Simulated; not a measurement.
**Ga2O3: sliding across a plane**

Aim: for Ga2O3, slide the crystal rigidly across a (0 0 1) plane.

Computed with an electronic-structure code (DFT r2SCAN, scalar-relativistic, plane waves, PAW, unless a step's input says otherwise).

2 further runs of the same task are left out: 2 set aside as unsound or not needed. Runs told in other sessions of the task aren't counted.

## (1) The structure to begin with

The structure is trigonal, space group R-3c (No. 167). Conventional cell: a = 4.985 Å, b = 4.985 Å, c = 13.442 Å, α = 90.00°, β = 90.00°, γ = 120.00°. Around Ga (site symmetry 3) lie 6 O at 1.93 to 2.07 Å. O (site symmetry 2) has 4 Ga at 1.93 to 2.07 Å in its first shell of neighbours.

Coordinates:

```cif
data_structure
_symmetry_space_group_name_H-M 'P 1'
_symmetry_Int_Tables_number 1
_cell_length_a 4.9846
_cell_length_b 4.9846
_cell_length_c 9.4121
_cell_angle_alpha 74.645
_cell_angle_beta 74.645
_cell_angle_gamma 60.000
_cell_volume 192.83
loop_
_atom_site_label
_atom_site_type_symbol
_atom_site_fract_x
_atom_site_fract_y
_atom_site_fract_z
_atom_site_occupancy
Ga1 Ga 0.32230 0.32230 0.03310 1
Ga2 Ga 0.82230 0.82230 0.53310 1
Ga3 Ga 0.42770 0.42770 0.71690 1
Ga4 Ga 0.92770 0.92770 0.21690 1
Ga5 Ga 0.17770 0.17770 0.46690 1
Ga6 Ga 0.67770 0.67770 0.96690 1
Ga7 Ga 0.07230 0.07230 0.78310 1
Ga8 Ga 0.57230 0.57230 0.28310 1
O1 O 0.57137 0.87500 0.37500 1
O2 O 0.07137 0.37500 0.87500 1
O3 O 0.17863 0.57137 0.37500 1
O4 O 0.67863 0.07137 0.87500 1
O5 O 0.87500 0.17863 0.37500 1
O6 O 0.37500 0.67863 0.87500 1
O7 O 0.92863 0.62500 0.12500 1
O8 O 0.42863 0.12500 0.62500 1
O9 O 0.32137 0.92863 0.12500 1
O10 O 0.82137 0.42863 0.62500 1
O11 O 0.62500 0.32137 0.12500 1
O12 O 0.12500 0.82137 0.62500 1
```

It is built from the cell relaxed beforehand with the same method (9.64 Å³/atom).

## (2) The reference cell

The cell is repeated 2 times, 20 atoms in all. The reference gives a free energy of -37155.3288 eV, pressure -0.01 GPa, largest force 0.001 eV/Å and gap on the mesh 3.56 eV. It was computed beforehand with the settings of the runs below.

## (3) The scan: sliding across a plane

The cut lies on the cell's a–b face, a (0 0 1) plane of area 21.52 Å², between layers 0.82 Å apart (Ga below, O above); the cell is 9.0 Å thick. Vector c is tilted by f times 1·a + 1·b (length 8.634 Å) with the atoms' Cartesian places fixed: one unrelaxed fault per cell.

## (4) At f = 0.167

Contents of input.yaml:

```yaml
crystal:
  lattice:
    - [-4.9846047088, 0.0, 0.0]
    - [-2.4923023544, -4.3167943056, 0.0]
    - [-3.7387027618, -2.158541046, 8.9613332274]
  atoms:
    - { symbol: Ga, position: [0.1632581035, 0.1632581035, 0.9540535227] }
    - { symbol: Ga, position: [0.7466081035, 0.7466081035, 0.4540535227] }
    - { symbol: Ga, position: [0.3213721665, 0.3213721665, 0.6378464773] }
    - { symbol: Ga, position: [0.9047221665, 0.9047221665, 0.1378464773] }
    - { symbol: Ga, position: [0.1130471665, 0.1130471665, 0.3878464773] }
    - { symbol: Ga, position: [0.5296971665, 0.5296971665, 0.8878464773] }
    - { symbol: Ga, position: [-0.0450668965, -0.0450668965, 0.7040535227] }
    - { symbol: Ga, position: [0.5382831035, 0.5382831035, 0.2040535227] }
    - { symbol: O, position: [0.5220388899, 0.825665135, 0.29595] }
    - { symbol: O, position: [-0.0613111101, 0.242315135, 0.79595] }
    - { symbol: O, position: [0.1292913801, 0.5220388899, 0.29595] }
    - { symbol: O, position: [0.5459413801, -0.0613111101, 0.79595] }
    - { symbol: O, position: [0.825665135, 0.1292913801, 0.29595] }
    - { symbol: O, position: [0.242315135, 0.5459413801, 0.79595] }
    - { symbol: O, position: [0.9209663801, 0.617340135, 0.04595] }
    - { symbol: O, position: [0.3376163801, 0.033990135, 0.54595] }
    - { symbol: O, position: [0.3137138899, 0.9209663801, 0.04595] }
    - { symbol: O, position: [0.7303638899, 0.3376163801, 0.54595] }
    - { symbol: O, position: [0.617340135, 0.3137138899, 0.04595] }
    - { symbol: O, position: [0.033990135, 0.7303638899, 0.54595] }
basis:
  ecutwfc: 500
kpoints:
  mp_grid: { grid: [5, 5, 3] }
hamiltonian:
  xc: r2scan
scf:
  occupations: { method: gaussian, width: 0.05 }
output:
  forces: true
  stress: true
  eigenvalues: true
```

On the command line:

```
> dft run input.yaml --threads 2 --pin off --max-ram 5120MiB --backend cpu --events-out ev --progress --plain --runs-dir out
```

Further runs follow: point f = 0.333; At f = 0.500; point f = 0.667; f = 0.833; At f = 0.083; point f = 0.250; At f = 0.417; At f = 0.583; At f = 0.750; point f = 0.917.

Q: Predict the outcome of this session. Wanted: largest shear traction sampled.

As calculated:

| quantity | value |
| --- | --- |
| highest fault energy sampled | 19316 mJ/m² at f = 0.500 |
| largest shear traction sampled | 198.1 GPa |

What this shows: The highest point computed is 19316 mJ/m², at f = 0.500; the true top can lie between points. A dip at f = 0.333 (7714 mJ/m²), f = 0.667 (3766 mJ/m²) marks a possible metastable fault. Nothing is relaxed, so these energies are upper bounds; letting the layers move apart would lower them. The gap on the mesh stays between 2.16 and 3.56 eV. Where forces pass 15 eV/Å atoms stand far too close, the PAW spheres overlap strongly and those numbers are rough.

Wall time of the runs, where recorded: r2SCAN single point (12 runs, 20 atoms), 13 to 33 s each on 2 threads of AMD EPYC 9R45 (Zen 5); r2SCAN cell relaxation (10 atoms), 48 s on 2 threads of virtual AMD Turin (Zen 5). Each time covers all that its run computed. The hosts were shared, so the times are rough. The program was a development build.
